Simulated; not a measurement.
# YGa: the equilibrium cell, part 2 of 2

The task: find the equilibrium cell of YGa, and whether it has a gap.

DFT r2SCAN, scalar-relativistic, plane waves, PAW. The steps go on from the part before.

## 4. Full relaxation

File input.yaml:

```yaml
crystal:
  lattice:
    - [2.1786923548, -5.4071734877, 0.0]
    - [2.1786923548, 5.4071734877, 0.0]
    - [0.0, 0.0, 4.0561037734]
  atoms:
    - { symbol: "Y", position: [0.8613025145, 0.1386974855, 0.75] }
    - { symbol: "Y", position: [0.1386974855, 0.8613025145, 0.25] }
    - { symbol: Ga, position: [0.5752095375, 0.4247904625, 0.75] }
    - { symbol: Ga, position: [0.4247904625, 0.5752095375, 0.25] }
basis:
  ecutwfc: 500
kpoints:
  mp_grid: { grid: [10, 10, 10] }
hamiltonian:
  xc: r2scan
scf:
  occupations: { method: gaussian, width: 0.1 }
output:
  forces: true
  stress: true
  eigenvalues: true
relax:
  adjacent_minimum: "off"
  f_tol: 0.005
  max_steps: 80
  cell: { stress_tol: 0.05 }
```

Run with:

```bash
dft run input.yaml --threads 1 --pin off --max-ram 2560MiB --backend cpu --events-out ev --progress --plain --runs-dir out
```

What it wrote:

```text
Warning: RAYON_NUM_THREADS=1 ignored (pool sized by the plan → 1); use --threads N
Engine: dft, aarch64-unknown-linux-gnu
Pseudopotentials: kind: paw
Pseudopotential: Y, paw, valence charge 11, recommended cutoff 500 eV (meta_gga), Y.paw
Pseudopotential: Ga, paw, valence charge 13, recommended cutoff 500 eV (meta_gga), Ga.paw
Functional definition: r2SCAN
  parameter k0 = 0.174
  parameter k1 = 0.065
  parameter a1 = 4.9479
  exchange = r2scan_x(k0 = k0, k1 = k1, a1 = a1)
  correlation = r2scan_c
Crystal: 4 atoms, lattice volume = 95.566 Å³
Basis set: ecut = 500 eV, 2423 PW (Γ), exchange–correlation on 180×180×120 points (64 copies of the dense FFT grid, shifted against one another)
Bands: 29, of which v1, the nominal top of the filled ones, is band 24 counted from 1 (23 counted from 0)
Symmetry: 8 space group operations
Space group: Cmcm (ITA 63), of the structure as read, at distance tolerance 4.6e-5 Å
k-points: 186 of 1000
Non-local potential: Y, projectors of the file, l = 0: 3, l = 1: 2, l = 2: 2, l = 3: 1
Non-local potential: Ga, projectors of the file, l = 0: 2, l = 1: 2, l = 2: 3, l = 3: 1
PAW form: soft (Blöchl's): semilocal exchange-correlation on the pseudo side does not see the compensation charge
PAW frozen core: Y, regenerated for the run's functional (the file was generated under x = pbe(κ = 0.804, μ = 0.2195149727645171), c = pbe(β = 0.06672455060314922))
PAW frozen core: Ga, regenerated for the run's functional (the file was generated under x = pbe(κ = 0.804, μ = 0.2195149727645171), c = pbe(β = 0.06672455060314922))
PAW one-centre angular grid: Y, 590 points (default); XC on 160 Gauss nodes
PAW one-centre angular grid: Ga, 590 points (default); XC on 160 Gauss nodes
Initial density: superposition of atomic densities (neutral atoms: chi_scale 0, normalization atom), corrected by the library's trained network
Initial wavefunctions: pseudopotential atomic-orbital guess
Functional: x = r2scan, c = r2scan; τ floored in thin density (d = 2e-4 eV/Å³)
SCF iter   1: F=—  HF=-15303.057544 eV  |F-HF|=—  |Δ(HF+E_count)|=         —  Δρ=9.03e-3  dr2=1.88e-1  dr2_τ=1.26e-2  ethr=1.77e-3  ⟨swp⟩=5.8  Hψ=20842  notcnv=0
preconditioner: auto → Kerker (q_TF=auto, 2.432 Å⁻¹)  [metal: Δε(μ)=0.007 eV  Ē_g=16.251 eV  σ=0.100 eV  W_gap=0.04  n_scr=26 (ndim 8)  ℏωp=25.2 eV  f_vac=0.000  D(μ)=3.01/eV (n_scr^D=26)]
SCF iter   2: F=—  HF=-15303.085665 eV  |F-HF|=—  |Δ(HF+E_count)|=   2.81e-2  Δρ=4.65e-3  dr2=6.36e-2  dr2_τ=5.57e-4  ethr=3.92e-4  ⟨swp⟩=2.0  Hψ=10692  notcnv=0  defer=96
SCF iter   3: F=—  HF=-15303.076015 eV  |F-HF|=—  |Δ(HF+E_count)|=   9.65e-3  Δρ=2.86e-3  dr2=2.06e-2  dr2_τ=2.13e-4  ethr=1.33e-4  ⟨swp⟩=2.9  Hψ=8396  notcnv=0  defer=96
SCF iter   4: F=—  HF=-15303.072324 eV  |F-HF|=—  |Δ(HF+E_count)|=   3.69e-3  Δρ=6.58e-4  dr2=3.86e-4  dr2_τ=1.67e-5  ethr=4.29e-5  ⟨swp⟩=3.0  Hψ=9779  notcnv=0  defer=96
SCF iter   5: F=—  HF=-15303.072575 eV  |F-HF|=—  |Δ(HF+E_count)|=   2.50e-4  Δρ=2.11e-4  dr2=1.12e-4  dr2_τ=2.58e-6  ethr=8.04e-7  ⟨swp⟩=2.0  Hψ=9425  notcnv=0  defer=96
SCF iter   6: F=—  HF=-15303.072611 eV  |F-HF|=—  |Δ(HF+E_count)|=   3.61e-5  Δρ=7.02e-5  dr2=8.03e-6  dr2_τ=1.16e-7  ethr=2.34e-7  ⟨swp⟩=2.0  Hψ=6441  notcnv=0  defer=96
SCF iter   7: F=—  HF=-15303.072619 eV  |F-HF|=—  |Δ(HF+E_count)|=   8.06e-6  Δρ=2.87e-5  dr2=1.51e-6  dr2_τ=1.73e-8  ethr=1.67e-8  ⟨swp⟩=2.2  Hψ=8736  notcnv=0  defer=95
SCF iter   8: F=-15303.072620 eV  HF=-15303.072620 eV  |F-HF|=2.54e-8  |Δ(HF+E_count)|=   9.45e-7  Δρ=6.13e-6  dr2=3.17e-8  dr2_τ=2.19e-9  ethr=2.08e-10  ⟨swp⟩=6.3  Hψ=28158  notcnv=0
SCF 1 converged in 8 iterations: F = -15303.072620 eV  dr2 = 3.17e-8
relax step   1: F+E_penalty+E_count = -15303.07261968 eV  Δ(F+E_penalty+E_count) = +0.000e0 eV  max|allowed force component| = 2.346e-2 eV/Å  Δτ_max = 0.0000 Å  P = +0.037 GPa  Ω = 95.566 Å³  (8 SCF iters, dr2 threshold 1.00e-7 eV, accepted)
Crystal: 4 atoms, lattice volume = 95.704 Å³
Basis set: ecut = 500 eV, 2431 PW (Γ), exchange–correlation on 180×180×120 points (64 copies of the dense FFT grid, shifted against one another)
Initial density: handed on by an earlier stage of this run
Initial wavefunctions: those handed on with the density
iter 1 solved again at ethr=1.63e-6 eV; its pass at ethr=3.10e-3 eV (dr2=7.81e-4 eV) is discarded
SCF iter   1: F=—  HF=-15303.071187 eV  |F-HF|=—  |Δ(HF+E_count)|=         —  Δρ=5.20e-4  dr2=7.64e-4  dr2_τ=1.72e-3  ethr=1.63e-6  ⟨swp⟩=2.4  Hψ=28636  notcnv=0
preconditioner: auto → Kerker (q_TF=auto, 2.432 Å⁻¹)  [metal: Δε(μ)=0.007 eV  Ē_g=15.996 eV  σ=0.100 eV  W_gap=0.04  n_scr=26 (ndim 8)  ℏωp=25.2 eV  f_vac=0.000  D(μ)=3.08/eV (n_scr^D=26)]
SCF iter   2: F=—  HF=-15303.073396 eV  |F-HF|=—  |Δ(HF+E_count)|=   2.21e-3  Δρ=3.42e-4  dr2=3.04e-4  dr2_τ=2.00e-6  ethr=1.59e-6  ⟨swp⟩=2.0  Hψ=9880  notcnv=0
SCF iter   3: F=—  HF=-15303.073363 eV  |F-HF|=—  |Δ(HF+E_count)|=   3.25e-5  Δρ=1.04e-4  dr2=2.52e-5  dr2_τ=1.36e-6  ethr=6.33e-7  ⟨swp⟩=2.0  Hψ=6288  notcnv=0
SCF iter   4: F=—  HF=-15303.073362 eV  |F-HF|=—  |Δ(HF+E_count)|=   1.78e-6  Δρ=6.16e-5  dr2=4.00e-6  dr2_τ=1.67e-7  ethr=5.25e-8  ⟨swp⟩=2.0  Hψ=8391  notcnv=0
SCF iter   5: F=—  HF=-15303.073362 eV  |F-HF|=—  |Δ(HF+E_count)|=   1.03e-7  Δρ=3.81e-5  dr2=1.33e-6  dr2_τ=5.17e-8  ethr=8.34e-9  ⟨swp⟩=2.0  Hψ=8182  notcnv=0
SCF iter   6: F=-15303.073362 eV  HF=-15303.073362 eV  |F-HF|=1.67e-8  |Δ(HF+E_count)|=   5.76e-7  Δρ=5.44e-6  dr2=2.96e-8  dr2_τ=9.72e-10  ethr=5.02e-10  ⟨swp⟩=3.2  Hψ=24141  notcnv=0
SCF 2 converged in 6 iterations: F = -15303.073362 eV  dr2 = 2.96e-8
relax step   2: F+E_penalty+E_count = -15303.07336216 eV  Δ(F+E_penalty+E_count) = -7.425e-4 eV  max|allowed force component| = 9.105e-3 eV/Å  Δτ_max = 0.0047 Å  P = -0.043 GPa  Ω = 95.704 Å³  energy of the carried Pulay correction = -4.251e-5 eV  (6 SCF iters, dr2 threshold 2.41e-7 eV, accepted)
Crystal: 4 atoms, lattice volume = 95.623 Å³
iter 1 solved again at ethr=1.67e-7 eV; its pass at ethr=3.10e-3 eV (dr2=8.00e-5 eV) is discarded
SCF iter   1: F=—  HF=-15303.073254 eV  |F-HF|=—  |Δ(HF+E_count)|=         —  Δρ=1.40e-4  dr2=7.80e-5  dr2_τ=2.50e-4  ethr=1.67e-7  ⟨swp⟩=2.0  Hψ=27592  notcnv=0
preconditioner: auto → Kerker (q_TF=auto, 2.432 Å⁻¹)  [metal: Δε(μ)=0.012 eV  Ē_g=15.991 eV  σ=0.100 eV  W_gap=0.07  n_scr=26 (ndim 8)  ℏωp=25.2 eV  f_vac=0.000  D(μ)=3.08/eV (n_scr^D=26)]
SCF iter   2: F=—  HF=-15303.073444 eV  |F-HF|=—  |Δ(HF+E_count)|=   1.90e-4  Δρ=8.40e-5  dr2=2.83e-5  dr2_τ=1.06e-7  ethr=1.63e-7  ⟨swp⟩=2.0  Hψ=9846  notcnv=0
SCF iter   3: F=—  HF=-15303.073438 eV  |F-HF|=—  |Δ(HF+E_count)|=   5.99e-6  Δρ=3.16e-5  dr2=2.07e-6  dr2_τ=1.10e-7  ethr=5.90e-8  ⟨swp⟩=2.1  Hψ=6522  notcnv=0
SCF iter   4: F=—  HF=-15303.073434 eV  |F-HF|=—  |Δ(HF+E_count)|=   3.60e-6  Δρ=1.60e-5  dr2=3.41e-7  dr2_τ=2.14e-8  ethr=4.30e-9  ⟨swp⟩=2.0  Hψ=8385  notcnv=0
SCF iter   5: F=—  HF=-15303.073434 eV  |F-HF|=—  |Δ(HF+E_count)|=   3.06e-8  Δρ=9.15e-6  dr2=8.39e-8  dr2_τ=5.31e-9  ethr=7.09e-10  ⟨swp⟩=2.0  Hψ=8359  notcnv=0
SCF iter   6: F=-15303.073434 eV  HF=-15303.073434 eV  |F-HF|=1.08e-9  |Δ(HF+E_count)|=   2.49e-8  Δρ=1.64e-6  dr2=2.92e-9  dr2_τ=1.12e-10  ethr=5.21e-11  ⟨swp⟩=4.0  Hψ=19316  notcnv=0
SCF 3 converged in 6 iterations: F = -15303.073434 eV  dr2 = 2.92e-9
relax step   3: F+E_penalty+E_count = -15303.07343418 eV  Δ(F+E_penalty+E_count) = -7.202e-5 eV  max|allowed force component| = 2.243e-3 eV/Å  Δτ_max = 0.0016 Å  P = +0.007 GPa  Ω = 95.623 Å³  energy of the carried Pulay correction = -1.743e-5 eV  (6 SCF iters, dr2 threshold 2.50e-8 eV, accepted)
Initial wavefunctions: pseudopotential atomic-orbital guess (no wavefunctions were taken with the density)
iter 1 solved again at ethr=1.69e-8 eV; its pass at ethr=3.10e-3 eV (dr2=8.13e-6 eV) is discarded
SCF iter   1: F=—  HF=-15303.073429 eV  |F-HF|=—  |Δ(HF+E_count)|=         —  Δρ=3.94e-5  dr2=3.75e-8  dr2_τ=5.76e-8  ethr=1.69e-8  ⟨swp⟩=3.9  Hψ=37157  notcnv=0
preconditioner: auto → Kerker (q_TF=auto, 2.432 Å⁻¹)  [metal: Δε(μ)=0.010 eV  Ē_g=15.993 eV  σ=0.100 eV  W_gap=0.06  n_scr=26 (ndim 8)  ℏωp=25.2 eV  f_vac=0.000  D(μ)=3.08/eV (n_scr^D=26)]
SCF iter   2: F=—  HF=-15303.073446 eV  |F-HF|=—  |Δ(HF+E_count)|=   1.68e-5  Δρ=2.00e-5  dr2=1.05e-8  dr2_τ=7.84e-8  ethr=7.82e-11  ⟨swp⟩=2.0  Hψ=9838  notcnv=0
SCF iter   3: F=—  HF=-15303.073452 eV  |F-HF|=—  |Δ(HF+E_count)|=   5.97e-6  Δρ=7.22e-7  dr2=3.33e-10  dr2_τ=5.67e-11  ethr=2.19e-11  ⟨swp⟩=2.0  Hψ=9943  notcnv=0
SCF iter   4: F=—  HF=-15303.073452 eV  |F-HF|=—  |Δ(HF+E_count)|=   2.20e-9  Δρ=3.91e-7  dr2=1.58e-10  dr2_τ=7.41e-12  ethr=1.00e-12  ⟨swp⟩=5.4  Hψ=21574  notcnv=0
SCF iter   5: F=—  HF=-15303.073452 eV  |F-HF|=—  |Δ(HF+E_count)|=  4.02e-10  Δρ=1.95e-7  dr2=5.87e-11  dr2_τ=1.34e-12  ethr=1.00e-12  ⟨swp⟩=2.1  Hψ=7635  notcnv=0
SCF iter   6: F=-15303.073452 eV  HF=-15303.073452 eV  |F-HF|=1.82e-11  |Δ(HF+E_count)|=  6.55e-11  Δρ=6.90e-8  dr2=8.33e-12  dr2_τ=3.33e-13  ethr=1.00e-12  ⟨swp⟩=4.0  Hψ=16265  notcnv=0
SCF 4 converged in 6 iterations: F = -15303.073452 eV  dr2 = 8.33e-12
relax step   4: F+E_penalty+E_count = -15303.07345216 eV  Δ(F+E_penalty+E_count) = -1.798e-5 eV  max|allowed force component| = 2.245e-3 eV/Å  Δτ_max = 0.0000 Å  P = +0.007 GPa  Ω = 95.623 Å³  stress off target by 1.40e-2 GPa  SCF on the basis re-selected at this cell (its energy is not comparable with the rows above)  (6 SCF iters)
basis re-selected at this cell: Δ(F+E_penalty+E_count) = -1.798e-5 eV, ΔP = +0.000 GPa vs the last step (what re-selecting the basis moved, of the pressure what is left beyond the Pulay correction that the steps carried, after the strain that the cell walked since its last selection, with what the two solves' SCF thresholds leave and, on support functions, any second-order correction that the steps lacked; it is no measure of the basis error at this ecutwfc). This SCF's stress stands 1.40e-2 GPa from its target on what of the cell is left free (relax.cell.stress_tol is 5.00e-2 GPa) and its largest allowed force component is 2.24e-3 eV/Å (relax.f_tol is 5.00e-3 eV/Å): within both
SCF converged after 6 iterations
Free energy (F): -15303.073452 eV
Harris-Foulkes:  -15303.073452 eV  (|F-HF|=1.82e-11)
Internal energy: -15303.058064 eV  (E = F + TS)
E sigma→0 (E₀):  -15303.065758 eV
Entropy (-TS):   -0.015388 eV (-3.847 meV/atom)
Fermi energy:    10.079618 eV
--- Per-component energies (eV) ---
  E_band       = -299.156319
  E_kinetic    = 840.849084
  E_local      = -5209.345570  (includes V_loc(G=0)·N_el)
  E_nonlocal   = 945.161192
  E_hartree    = 2297.552201
  E_xc         = -463.231130
  E_vxc        = -566.759663  (∫ρ·V_xc dr)
  E_paw        = -9682.923655  (= ΣΔE_a)
  E_vpaw       = -935.070050  (= ΣTr[D̂ρ^β])
  E_aug_tail   = -0.000070  (compensation charges beyond the density's cutoff)
  E_vtau       = 30.904335  (kinetic-family band-sum trace: ∫τ·v_τ [+ j·A + Jᵃ·Aᵃ] dr)
  E_ewald      = -4029.506070
  E_core_change = -1.614047  (= ΣΔE_core)
  E_smearing   = -0.015388  (= −TS)
  E_closure    = -0.000000  (closes the sum)
  Σ components = -15303.073452   (vs F -15303.073452, Δ=0.00e0)
--- Forces (eV/Å), atoms counted from 1 ---
  atom   1  Y      0.00000000    -0.00224488     0.00000000
  atom   2  Y      0.00000000     0.00224488     0.00000000
  atom   3  Ga     0.00000000     0.00094206     0.00000000
  atom   4  Ga     0.00000000    -0.00094206     0.00000000
  max |Σ_I F_I| component: 1.08e-19 eV/Å
--- Stress (GPa, compression-positive) ---
        0.013969       0.000000       0.000000
        0.000000       0.004517       0.000000
        0.000000       0.000000       0.003796
  P = ⅓ Tr σ = 0.0074 GPa (0.074 kbar)
--- Band table (eV; the first three rows and the last of 186) ---
  k-point 0: bands = ["-34.0584", "-34.0189", "-13.5446", "-13.3975", "-13.3672", "-13.3502", "-13.2533", "-13.2332", "-4.6112", "-4.5310", "-4.4732", "-4.4693", "-4.3940", "-4.3043", "-4.2976", "-4.2773", "-4.2612", "-4.1882", "1.1549", "5.4224", "8.4417", "9.3327", "9.7546", "10.2622", "11.0492", "11.6666", "12.1298", "13.0734", "13.4158"]
  k-point 1: bands = ["-34.0570", "-34.0194", "-13.5368", "-13.3955", "-13.3740", "-13.3506", "-13.2596", "-13.2468", "-4.6118", "-4.5171", "-4.4733", "-4.4668", "-4.3994", "-4.2995", "-4.2974", "-4.2767", "-4.2695", "-4.1900", "1.2602", "5.4654", "8.5190", "9.0756", "9.2930", "10.6178", "10.9914", "11.3443", "12.0809", "13.1578", "13.5403"]
  k-point 2: bands = ["-34.0530", "-34.0211", "-13.5143", "-13.3909", "-13.3901", "-13.3519", "-13.2829", "-13.2779", "-4.6079", "-4.4834", "-4.4755", "-4.4606", "-4.4111", "-4.2964", "-4.2904", "-4.2896", "-4.2747", "-4.1970", "1.5719", "5.5065", "8.1512", "8.7325", "9.2049", "10.7181", "10.7357", "10.7921", "12.1789", "13.3929", "13.5201"]
  k-point 185: bands = ["-34.0339", "-34.0339", "-13.5375", "-13.5375", "-13.3657", "-13.3657", "-13.2592", "-13.2592", "-4.5354", "-4.5354", "-4.4427", "-4.4427", "-4.3654", "-4.3654", "-4.2826", "-4.2826", "-4.2486", "-4.2486", "3.9529", "3.9529", "7.1657", "7.1657", "9.8680", "9.8680", "10.9103", "10.9103", "12.4853", "12.4853", "13.4171"]
--- Relaxed structure (3 steps of the walk, 3 accepted, 1 SCFs on fresh bases) ---
  F+E_penalty+E_count = -15303.07345216 eV   max|allowed force component| = 2.245e-3 eV/Å   (the final SCF, on the basis selected at the relaxed cell)
  cell:  # Å, volume = 95.6228 Å³
    - [2.1689342522084205, -5.42174247873294, 0.0]
    - [2.1689342522084205, 5.42174247873294, 0.0]
    - [0.0, 0.0, 4.065802531145325]
  atoms:
    - { symbol: Y, position: [0.8614306531749616, 0.13856934682503846, 0.75] }
    - { symbol: Y, position: [0.13856934682503846, 0.8614306531749616, 0.25] }
    - { symbol: Ga, position: [0.5748439325229431, 0.42515606747705686, 0.75] }
    - { symbol: Ga, position: [0.42515606747705686, 0.5748439325229431, 0.25] }
```

Run time: 5.6 min. Hardware: 1 thread of Arm Neoverse V1, shared host; peak memory 0.98 GiB.

Relaxation path:

```csv
step,energy from step 1 (eV/cell),largest force component (eV/Å),pressure (GPa),volume (Å³)
1,0.0000,0.0235,0.04,95.57
2,-0.0007,0.0091,-0.04,95.70
3,-0.0008,0.0022,0.01,95.62
4,-0.0008,0.0022,0.01,95.62
```

Step 1 is the start. Step 4 repeats the geometry before it on a plane-wave basis chosen anew for that cell, so its energy need not be comparable with the rows above.

Lengths and angles in the start's conventional setting:

|  | before | after | change |
| --- | --- | --- | --- |
| a (Å) | 4.357 | 4.338 | -0.4 % |
| b (Å) | 10.814 | 10.843 | +0.3 % |
| c (Å) | 4.056 | 4.066 | +0.2 % |
| volume (Å³/atom) | 23.89 | 23.91 | +0.1 % |
| shortest distance (Å) | 2.600 | 2.601 | +0.1 % |
| space group (0.01 Å) | Cmcm | Cmcm | same |

Forces and stress were held to the start's 8 operations: a distortion of lower symmetry was not tested.

## 5. What came out

The summary covers parts 1 to 2. Changes of volume or cell count from the first structure of part 1.

```
                      quantity                                                                       value
   relaxed cell (conventional)  a = 4.338 Å, b = 10.843 Å, c = 4.066 Å, α = 90.00°, β = 90.00°, γ = 90.00°
          space group (0.01 Å)                                                               Cmcm (No. 63)
                        volume                                                               23.91 Å³/atom
energy, smearing taken to zero                                                          -3825.7664 eV/atom
               gap on the mesh                                                                none (metal)
            remaining pressure                                                                    0.01 GPa
```

**Reading.** The cell grew by 0.5 % in volume on relaxing. It is a metal on this mesh.
